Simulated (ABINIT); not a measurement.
# Mn2Ge (F-43m) in ABINIT: further runs

One crystal, Mn2Ge, is run at these levels: PBE; tasks: single point.

Program: ABINIT 10.8.3 (patched build). These are calculated values, not measurements. Logs are shortened: lines on timing, memory, paths and dates and some standing lists are left out, and cuts for length are marked. The log counts tension as positive stress, the text compression.

### 1 The structure

It takes space group F-43m (No. 216, cubic). The conventional cell has a = 5.462 Å, b = 5.462 Å, c = 5.462 Å, α = 90.00°, β = 90.00°, γ = 90.00°. Ge (site symmetry -43m) is surrounded by 4 Mn at 2.37 Å. Around Mn (site symmetry -43m) lie 4 Mn at 2.37 Å. Mn (site symmetry -43m) is surrounded by 4 Ge at 2.37 Å and 4 Mn at 2.37 Å.

The cell comes from a database or a generator and needn't be the stable form of this composition.

### 2 Single point, PBE, collinear spin, ferromagnetic start

run.abi reads:

```
# Pseudopotentials
pp_dirpath "./"
pseudos "Ge_ONCV_PBE-1.2.upf, Mn_ONCV_PBE-1.2.upf"

# Structure
acell 3.8621592561 3.8621592561 3.8621592561 Angstrom
rprim
     0.0000000000     0.7071067812     0.7071067812
     0.7071067812     0.0000000000     0.7071067812
     0.7071067812     0.7071067812     0.0000000000
ntypat 2
znucl 32 25
natom 3
typat 1 2 2
xred
     0.7500000000     0.7500000000     0.7500000000
     0.2500000000     0.2500000000     0.2500000000
     0.0000000000     0.0000000000     0.0000000000

# Plane-wave basis
ecut 30.0

# k points
kptopt 1
ngkpt 6 6 6
nshiftk 1
shiftk 0.0 0.0 0.0

# Exchange and correlation
ixc 11

# Bands and occupations
nband 29
occopt 3
tsmear 0.05 eV

# Spin
nsppol 2
spinat
     0.0000000000     0.0000000000     0.0000000000
     0.0000000000     0.0000000000     4.0000000000
     0.0000000000     0.0000000000     4.0000000000

# SCF cycle
nstep 100
tolvrs 1.0e-10

# Output
iomode 3
prtwf 0
prteig 0
prtebands 0
enunit 1
prtvol 2
prtden 1
prtvha 1
prtvclmb 1
prtpot 1
```

Potentials or basis: SG15 NC PBE v1.2.

Run with:

```sh
> abinit run.abi > log 2>&1
```

run.abo:

```text
.Version 10.8.3 of ABINIT
 Symmetries : space group F-4 3 m (#216); Bravais cF (face-center cubic)
================================================================================
 Values of the parameters that define the memory need of the present run
     intxc =       0    ionmov =       0      iscf =       7    lmnmax =       6
     lnmax =       6     mgfft =      36  mpssoang =       3    mqgrid =    3001
     natom =       3  nloc_mem =       1    nspden =       2   nspinor =       1
    nsppol =       2      nsym =      24    n1xccc =       0    ntypat =       2
    occopt =       3   xclevel =       2
       mpw =        2176          nfft =       46656          nkpt =          16
================================================================================
================================================================================

--------------------------------------------------------------------------------
------------- Echo of variables that govern the present computation ------------
--------------------------------------------------------------------------------
 -outvars: echo values of preprocessed input variables --------
            acell      7.2984232487E+00  7.2984232487E+00  7.2984232487E+00 Bohr
              amu      7.26100000E+01  5.49380500E+01
             ecut      3.00000000E+01 Hartree
           enunit           1
              ixc          11
         kptrlatt        6    0    0      0    6    0      0    0    6
          kptrlen      4.37905395E+01
            natom           3
            nband          29
            ngfft          36      36      36
             nkpt          16
           nspden           2
           nsppol           2
            nstep         100
             nsym          24
           ntypat           2
           occopt           3
        prtebands           0
           prteig           0
           prtpot           1
         prtvclmb           1
           prtvha           1
           prtvol           2
            prtwf           0
            rprim      0.0000000000E+00  7.0710678120E-01  7.0710678120E-01
                       7.0710678120E-01  0.0000000000E+00  7.0710678120E-01
                       7.0710678120E-01  7.0710678120E-01  0.0000000000E+00
          spgroup         216
           spinat      0.0000000000E+00  0.0000000000E+00  0.0000000000E+00
                       0.0000000000E+00  0.0000000000E+00  4.0000000000E+00
                       0.0000000000E+00  0.0000000000E+00  4.0000000000E+00
           tolvrs      1.00000000E-10
           tsmear      1.83746611E-03 Hartree
            typat      1  2  2
           xangst      4.0964385001E+00  4.0964385001E+00  4.0964385001E+00
                       1.3654795000E+00  1.3654795000E+00  1.3654795000E+00
                       0.0000000000E+00  0.0000000000E+00  0.0000000000E+00
            xcart      7.7411468568E+00  7.7411468568E+00  7.7411468568E+00
                       2.5803822856E+00  2.5803822856E+00  2.5803822856E+00
                       0.0000000000E+00  0.0000000000E+00  0.0000000000E+00
             xred      7.5000000000E-01  7.5000000000E-01  7.5000000000E-01
                       2.5000000000E-01  2.5000000000E-01  2.5000000000E-01
                       0.0000000000E+00  0.0000000000E+00  0.0000000000E+00
            znucl       32.00000   25.00000

================================================================================

 chkinp: Checking input parameters for consistency.

================================================================================
== DATASET  1 ==================================================================

--- !DatasetInfo
iteration_state: {dtset: 1, }
dimensions: {natom: 3, nkpt: 16, mband: 29, nsppol: 2, nspinor: 1, nspden: 2, mpw: 2176, }
cutoff_energies: {ecut:  30.0, pawecutdg:  -1.0, }
electrons: {nelect:   4.40000000E+01, charge:   0.00000000E+00, occopt:   3.00000000E+00, tsmear:   1.83746611E-03, }
meta: {optdriver: 0, ionmov: 0, optcell: 0, iscf: 7, paral_kgb: 0, }
...

 Exchange-correlation functional for the present dataset will be:
  GGA: Perdew-Burke-Ernzerhof functional - ixc=11
  J.P.Perdew, K.Burke, M.Ernzerhof, PRL 77, 3865 (1996)

 Real(R)+Recip(G) space primitive vectors, cartesian coordinates (Bohr,Bohr^-1):
 R(1)=  0.0000000  5.1607646  5.1607646  G(1)= -0.0968849  0.0968849  0.0968849
 R(2)=  5.1607646  0.0000000  5.1607646  G(2)=  0.0968849 -0.0968849  0.0968849
 R(3)=  5.1607646  5.1607646  0.0000000  G(3)=  0.0968849  0.0968849 -0.0968849
 Unit cell volume ucvol=  2.7489835E+02 bohr^3
 Angles (23,13,12)=  6.00000000E+01  6.00000000E+01  6.00000000E+01 degrees
[... 303 lines left out ...]
 -18.10380  -18.10380  -18.10380  -18.07835  -18.07835   -5.06702    3.32118    3.32118
   3.32118    3.71888    3.71888    4.93921    4.93921    4.93921    7.10138    7.10138
  11.11016   11.11016   11.11016   11.34291   14.87980
 kpt#   2, nband= 29, wtk=  0.03704, kpt=  0.1667  0.0000  0.0000 (reduced coord)
 -73.29349  -72.88005  -42.07761  -42.07761  -42.06997  -41.62776  -41.61858  -41.61858
 -18.10439  -18.10305  -18.10305  -18.07701  -18.07701   -4.69263    2.93875    2.97485
   2.97485    4.18112    4.18112    4.46560    4.92985    4.92985    7.06293    7.06293
   9.43345   10.96152   10.96152   12.26581   14.66315
 kpt#   3, nband= 29, wtk=  0.03704, kpt=  0.3333  0.0000  0.0000 (reduced coord)
 -73.28612  -72.88764  -42.09085  -42.09085  -42.06887  -41.63215  -41.60557  -41.60557
 -18.10553  -18.10149  -18.10149  -18.07436  -18.07436   -3.70760    1.49516    2.71108
   2.71108    4.22483    4.28488    4.28488    5.44607    5.44607    6.90246    6.90246
   7.84653   10.60442   10.60442   11.51606   13.66684
 kpt#   4, nband= 29, wtk=  0.01852, kpt=  0.5000  0.0000  0.0000 (reduced coord)
 -73.28233  -72.89154  -42.09722  -42.09722  -42.06851  -41.63415  -41.59932  -41.59932
[... 48 lines left out ...]
 kpt#  14, nband= 29, wtk=  0.11111, kpt=  0.5000  0.3333  0.1667 (reduced coord)
 -73.28106  -72.89286  -42.12139  -42.10827  -42.02745  -41.67232  -41.58891  -41.57782
 -18.10726  -18.10103  -18.09907  -18.07639  -18.07252   -3.07640    1.28995    2.67067
   3.06811    4.19433    4.38414    4.66364    4.93191    5.50399    6.18444    6.98622
   7.54795    7.86563    8.64418   12.73607   14.06935
 kpt#  15, nband= 29, wtk=  0.11111, kpt= -0.3333  0.3333  0.1667 (reduced coord)
 -73.27848  -72.89551  -42.12886  -42.11481  -42.01760  -41.68182  -41.58279  -41.57144
 -18.10512  -18.10334  -18.09832  -18.07643  -18.07174   -2.61631    1.35124    2.10189
   3.00063    4.13695    4.41061    4.62645    5.14038    5.66249    6.32033    6.72896
   6.96523    7.62408    8.01443   13.13793   14.15706
 kpt#  16, nband= 29, wtk=  0.05556, kpt= -0.3333  0.5000  0.1667 (reduced coord)
 -73.27717  -72.89686  -42.12679  -42.12655  -42.00708  -41.69328  -41.57254  -41.57159
 -18.10859  -18.10065  -18.09729  -18.07824  -18.07115   -2.53321    1.45513    2.55109
   3.17773    4.00463    4.43963    4.54920    4.84964    5.90646    6.05327    6.59173
   6.88325    7.18583    7.40523   12.49918   14.44892
 Eigenvalues (   eV  ) for nkpt=  16  k points, SPIN DOWN:
 kpt#   1, nband= 29, wtk=  0.00463, kpt=  0.0000  0.0000  0.0000 (reduced coord)
 -73.29707  -72.87635  -42.07069  -42.07069  -42.07069  -41.62537  -41.62537  -41.62537
 -18.10380  -18.10380  -18.10380  -18.07835  -18.07835   -5.06702    3.32118    3.32118
   3.32118    3.71888    3.71888    4.93921    4.93921    4.93921    7.10138    7.10138
  11.11016   11.11016   11.11016   11.34291   14.87980
 kpt#   2, nband= 29, wtk=  0.03704, kpt=  0.1667  0.0000  0.0000 (reduced coord)
 -73.29349  -72.88005  -42.07760  -42.07760  -42.06996  -41.62776  -41.61858  -41.61858
 -18.10439  -18.10304  -18.10304  -18.07701  -18.07701   -4.69263    2.93875    2.97485
   2.97485    4.18112    4.18112    4.46560    4.92985    4.92985    7.06293    7.06293
   9.43345   10.96152   10.96152   12.26581   14.67578
 kpt#   3, nband= 29, wtk=  0.03704, kpt=  0.3333  0.0000  0.0000 (reduced coord)
 -73.28612  -72.88764  -42.09085  -42.09085  -42.06887  -41.63215  -41.60557  -41.60557
 -18.10553  -18.10149  -18.10149  -18.07435  -18.07435   -3.70760    1.49516    2.71108
   2.71108    4.22483    4.28488    4.28488    5.44607    5.44607    6.90246    6.90246
   7.84653   10.60442   10.60442   11.51606   13.66684
 kpt#   4, nband= 29, wtk=  0.01852, kpt=  0.5000  0.0000  0.0000 (reduced coord)
 -73.28233  -72.89154  -42.09721  -42.09721  -42.06851  -41.63415  -41.59932  -41.59932
[... 48 lines left out ...]
 kpt#  14, nband= 29, wtk=  0.11111, kpt=  0.5000  0.3333  0.1667 (reduced coord)
 -73.28106  -72.89286  -42.12139  -42.10827  -42.02745  -41.67232  -41.58891  -41.57782
 -18.10726  -18.10103  -18.09907  -18.07638  -18.07251   -3.07640    1.28995    2.67067
   3.06811    4.19433    4.38414    4.66364    4.93191    5.50399    6.18444    6.98622
   7.54795    7.86563    8.64418   12.73607   14.06936
 kpt#  15, nband= 29, wtk=  0.11111, kpt= -0.3333  0.3333  0.1667 (reduced coord)
 -73.27848  -72.89552  -42.12886  -42.11481  -42.01760  -41.68182  -41.58279  -41.57144
 -18.10512  -18.10334  -18.09832  -18.07643  -18.07174   -2.61631    1.35124    2.10189
   3.00063    4.13695    4.41061    4.62645    5.14038    5.66249    6.32033    6.72896
   6.96523    7.62408    8.01443   13.13793   14.15706
 kpt#  16, nband= 29, wtk=  0.05556, kpt= -0.3333  0.5000  0.1667 (reduced coord)
 -73.27717  -72.89686  -42.12679  -42.12655  -42.00708  -41.69328  -41.57254  -41.57159
 -18.10859  -18.10065  -18.09728  -18.07824  -18.07115   -2.53321    1.45513    2.55109
   3.17773    4.00463    4.43963    4.54920    4.84964    5.90646    6.05327    6.59173
   6.88325    7.18583    7.40523   12.49918   14.44892
 Total charge density [el/Bohr^3]
)     Maximum=    2.0450E+00  at reduced coord.    0.2778    0.2778    0.3056
)Next maximum=    2.0450E+00  at reduced coord.    0.1389    0.2778    0.3056
)     Minimum=    7.1142E-04  at reduced coord.    0.7500    0.7500    0.7500
)Next minimum=    5.5390E-03  at reduced coord.    0.5000    0.5000    0.5000
   Integrated=    4.4000E+01
 Spin up density      [el/Bohr^3]
)     Maximum=    1.0225E+00  at reduced coord.    0.2778    0.2778    0.3056
)Next maximum=    1.0225E+00  at reduced coord.    0.1389    0.2778    0.3056
)     Minimum=    3.5571E-04  at reduced coord.    0.7500    0.7500    0.7500
)Next minimum=    2.7695E-03  at reduced coord.    0.5000    0.5000    0.5000
   Integrated=    2.2000E+01
 Spin down density    [el/Bohr^3]
)     Maximum=    1.0225E+00  at reduced coord.    0.2778    0.2778    0.3056
)Next maximum=    1.0225E+00  at reduced coord.    0.1389    0.2778    0.3056
)     Minimum=    3.5571E-04  at reduced coord.    0.7500    0.7500    0.7500
)Next minimum=    2.7695E-03  at reduced coord.    0.5000    0.5000    0.5000
   Integrated=    2.2000E+01
 Magnetization (spin up - spin down) [el/Bohr^3]
)     Maximum=    5.4495E-07  at reduced coord.    0.1667    0.3333    0.3333
)Next maximum=    5.4495E-07  at reduced coord.    0.3333    0.1667    0.3333
)     Minimum=   -4.1993E-07  at reduced coord.    0.9167    0.0833    0.0833
)Next minimum=   -4.1993E-07  at reduced coord.    0.0833    0.9167    0.0833
   Integrated=    5.1995E-07
 Relative magnetization (=zeta, between -1 and 1)
)     Maximum=    5.4973E-07  at reduced coord.    0.0833    0.4167    0.4167
)Next maximum=    5.4973E-07  at reduced coord.    0.4167    0.0833    0.4167
)     Minimum=   -4.1525E-07  at reduced coord.    0.8333    0.1667    0.1667
)Next minimum=   -4.1525E-07  at reduced coord.    0.1667    0.8333    0.1667

--- !EnergyTerms
iteration_state     : {dtset: 1, }
comment             : Components of total free energy in Hartree
kinetic             :  1.28596617992845E+02
hartree             :  6.41275666757649E+01
xc                  : -3.06074116786002E+01
Ewald energy        : -1.99446852720863E+02
psp_core            :  1.82883791006574E+01
local_psp           : -1.57171800034598E+02
non_local_psp       : -9.36351942755661E+01
internal            : -2.69848694940360E+02
'-kT*entropy'       : -5.63066716178498E-04
total_energy        : -2.69849258007076E+02
total_energy_eV     : -7.34297238782193E+03
band_energy         : -3.38209222962940E+01
...

 Cartesian components of stress tensor (hartree/bohr^3)
  sigma(1 1)= -6.37306194E-06  sigma(3 2)=  0.00000000E+00
  sigma(2 2)= -6.37306194E-06  sigma(3 1)=  0.00000000E+00
  sigma(3 3)= -6.37306194E-06  sigma(2 1)=  0.00000000E+00

-Cartesian components of stress tensor (GPa)         [Pressure=  1.8750E-01 GPa]
- sigma(1 1)= -1.87501956E-01  sigma(3 2)=  0.00000000E+00
- sigma(2 2)= -1.87501956E-01  sigma(3 1)=  0.00000000E+00
- sigma(3 3)= -1.87501956E-01  sigma(2 1)=  0.00000000E+00

== END DATASET(S) ==============================================================
================================================================================

 -outvars: echo values of variables after computation  --------
            acell      7.2984232487E+00  7.2984232487E+00  7.2984232487E+00 Bohr
           etotal     -2.6984925801E+02
            fcart     -6.7936609378E-32 -6.7936609378E-32  2.0380982813E-31
                       1.3587321876E-31  1.3587321876E-31 -4.0761965627E-31
                      -6.7936609378E-32 -6.7936609378E-32  2.0380982813E-31
            rprim      0.0000000000E+00  7.0710678120E-01  7.0710678120E-01
                       7.0710678120E-01  0.0000000000E+00  7.0710678120E-01
                       7.0710678120E-01  7.0710678120E-01  0.0000000000E+00
           strten     -6.3730619391E-06 -6.3730619391E-06 -6.3730619392E-06
                       0.0000000000E+00  0.0000000000E+00  0.0000000000E+00
           xangst      4.0964385001E+00  4.0964385001E+00  4.0964385001E+00
                       1.3654795000E+00  1.3654795000E+00  1.3654795000E+00
                       0.0000000000E+00  0.0000000000E+00  0.0000000000E+00
             xred      7.5000000000E-01  7.5000000000E-01  7.5000000000E-01
                       2.5000000000E-01  2.5000000000E-01  2.5000000000E-01
                       0.0000000000E+00  0.0000000000E+00  0.0000000000E+00
 Calculation completed.
```

Wall time 2 min (1 thread of Intel Xeon 6975P-C (Granite Rapids), shared host); peak memory 0.1 GiB.

Results:

- Free energy: -7342.9724 eV
- Pressure: 0.2 GPa
- Band gap on the k mesh: none (metal or under the smearing width)
- Net moment: 0.00 μB per cell
- Valence electrons inside the program's atomic spheres: Ge 11.61; Mn 12.99, 13.17

Caveat: the starting moments collapsed, and a magnetic state may lie lower.

### 3 Single point, PBE, collinear spin, ferromagnetic start

run.abi, as its differences from that of step 2:

```diff
@@ -2,3 +2,3 @@
 pp_dirpath "./"
-pseudos "Ge_ONCV_PBE-1.2.upf, Mn_ONCV_PBE-1.2.upf"
+pseudos "Ge.upf, Mn.upf"
 
@@ -20,3 +20,3 @@
 # Plane-wave basis
-ecut 30.0
+ecut 48.0
```

Potentials or basis: unnamed-code NC PBE.

Run with:

```sh
> abinit run.abi > log 2>&1
```

Wall time 3.5 min (1 thread of Intel Xeon 6975P-C (Granite Rapids), shared host); peak memory 0.17 GiB.

Results (log left out):

* Free energy: -8554.3436 eV
* Pressure: -0.3 GPa
* Band gap on the k mesh: none (metal or under the smearing width)
* Net moment: 0.00 μB per cell
* Valence electrons inside the program's atomic spheres: Ge 11.63; Mn 12.99, 13.16

Levels at points of the mesh, in eV from the Fermi level:
Spin up:
```tsv
k point	band 20	band 21	band 22	band 23	band 24	band 25
(0.00, 0.00, 0.00)	-1.06	-1.06	-1.06	1.11	1.11	5.11
(0.50, 0.00, 0.00)	-1.64	0.02	0.02	0.64	0.64	1.02
(0.50, 0.50, 0.00)	-1.00	-1.00	-0.71	-0.40	0.56	1.06
```
Spin down:
```csv
k point,band 18,band 19,band 20,band 21,band 22,band 23,band 24,band 25,band 26,band 27
"(0.00, 0.00, 0.00)",-2.27,-2.27,-1.06,-1.06,-1.06,1.11,1.11,5.11,5.11,5.11
"(0.50, 0.00, 0.00)",-1.81,-1.81,-1.64,0.02,0.02,0.64,0.64,1.02,4.37,4.37
"(0.50, 0.50, 0.00)",-1.96,-1.96,-1.00,-1.00,-0.71,-0.40,0.56,1.06,1.06,1.37
```

Caveat: the starting moments collapsed, and a magnetic state may lie lower.

### 4 Single point, PBE, collinear spin, ferromagnetic start

run.abi, as its differences from that of step 3:

```diff
@@ -2,3 +2,3 @@
 pp_dirpath "./"
-pseudos "Ge.upf, Mn.upf"
+pseudos "32_Ge_14_2.2_2.3_pbe_n_v1.0.psp8, 25_Mn_15_1.8_2.3_pbe_n_v1.0.psp8"
 
@@ -20,3 +20,3 @@
 # Plane-wave basis
-ecut 48.0
+ecut 40.0
```

Potentials or basis: SPMS NC PBE v1.0.

Run with:

```sh
> abinit run.abi > log 2>&1
```

It took 3 min on 1 thread of Intel Xeon 6975P-C (Granite Rapids), shared host; peak memory 0.14 GiB.

Results (log left out):

```
Free energy                                           : -7942.4322 eV
Pressure                                              : -0.1 GPa
Band gap on the k mesh                                : none (metal or under the smearing width)
Net moment                                            : 0.00 μB per cell
Valence electrons inside the program's atomic spheres : Ge 11.62; Mn 12.98, 13.14
```

Levels at points of the mesh, in eV from the Fermi level:
Spin up:
| k point | band 19 | band 20 | band 21 | band 22 | band 23 | band 24 | band 25 | band 26 |
| --- | --- | --- | --- | --- | --- | --- | --- | --- |
| (0.00, 0.00, 0.00) | -2.28 | -1.06 | -1.06 | -1.06 | 1.11 | 1.11 | 5.11 | 5.11 |
| (0.50, 0.00, 0.00) | -1.81 | -1.64 | 0.02 | 0.02 | 0.64 | 0.64 | 1.02 | 4.37 |
| (0.50, 0.50, 0.00) | -1.96 | -1.00 | -1.00 | -0.71 | -0.40 | 0.56 | 1.06 | 1.06 |
Spin down:
```
           k point  band 18  band 19  band 20  band 21  band 22  band 23  band 24  band 25  band 26  band 27
(0.00, 0.00, 0.00)    -2.28    -2.28    -1.06    -1.06    -1.06     1.11     1.11     5.11     5.11     5.11
(0.50, 0.00, 0.00)    -1.81    -1.81    -1.64     0.02     0.02     0.64     0.64     1.02     4.37     4.37
(0.50, 0.50, 0.00)    -1.96    -1.96    -1.00    -1.00    -0.71    -0.40     0.56     1.06     1.06     1.36
```

Caveat: the starting moments collapsed, and a magnetic state may lie lower.

### 5 Single point, PBE, collinear spin, ferromagnetic start

run.abi, as its differences from that of step 4:

```diff
@@ -2,3 +2,3 @@
 pp_dirpath "./"
-pseudos "32_Ge_14_2.2_2.3_pbe_n_v1.0.psp8, 25_Mn_15_1.8_2.3_pbe_n_v1.0.psp8"
+pseudos "Ge.GGA_PBE-JTH.xml, Mn.GGA_PBE-JTH.xml"
 
@@ -20,3 +20,5 @@
 # Plane-wave basis
-ecut 40.0
+ecut 26.0
+pawecutdg 48.0
+pawxcdev 0
 
@@ -45,3 +47,3 @@
 nstep 100
-tolvrs 1.0e-10
+tolvrs 1.0e-9
```

Potentials or basis: JTH PAW PBE v2.0.

Run with:

```sh
> abinit run.abi > log 2>&1
```

Wall time 99 s (1 thread of Intel Xeon 6975P-C (Granite Rapids), shared host); peak memory 0.22 GiB.

The run converged. Its results:

```yaml
Free_energy: -8305.0302 eV
Pressure: 0.4 GPa
Band_gap_on_the_k_mesh: none (metal or under the smearing width)
Net_moment: 0.00 μB per cell
Valence_electrons_inside_the_program's_atomic_spheres: Ge 12.55; Mn 13.26, 13.48
```

Levels at points of the mesh, in eV from the Fermi level:
Spin up:
```csv
k point,band 18,band 19,band 20,band 21,band 22,band 23,band 24,band 25,band 26,band 27
"(0.00, 0.00, 0.00)",-2.26,-2.26,-1.08,-1.08,-1.08,1.11,1.11,5.10,5.10,5.10
"(0.50, 0.00, 0.00)",-1.83,-1.83,-1.65,0.02,0.02,0.63,0.63,1.00,4.36,4.36
"(0.50, 0.50, 0.00)",-1.97,-1.97,-1.01,-1.01,-0.69,-0.41,0.57,1.04,1.04,1.35
```
Spin down:
```csv
k point,band 20,band 21,band 22,band 23,band 24,band 25
"(0.00, 0.00, 0.00)",-1.08,-1.08,-1.08,1.11,1.11,5.10
"(0.50, 0.00, 0.00)",-1.65,0.02,0.02,0.63,0.63,1.00
"(0.50, 0.50, 0.00)",-1.01,-1.01,-0.69,-0.41,0.57,1.04
```

Caveat: the starting moments collapsed, and a magnetic state may lie lower.
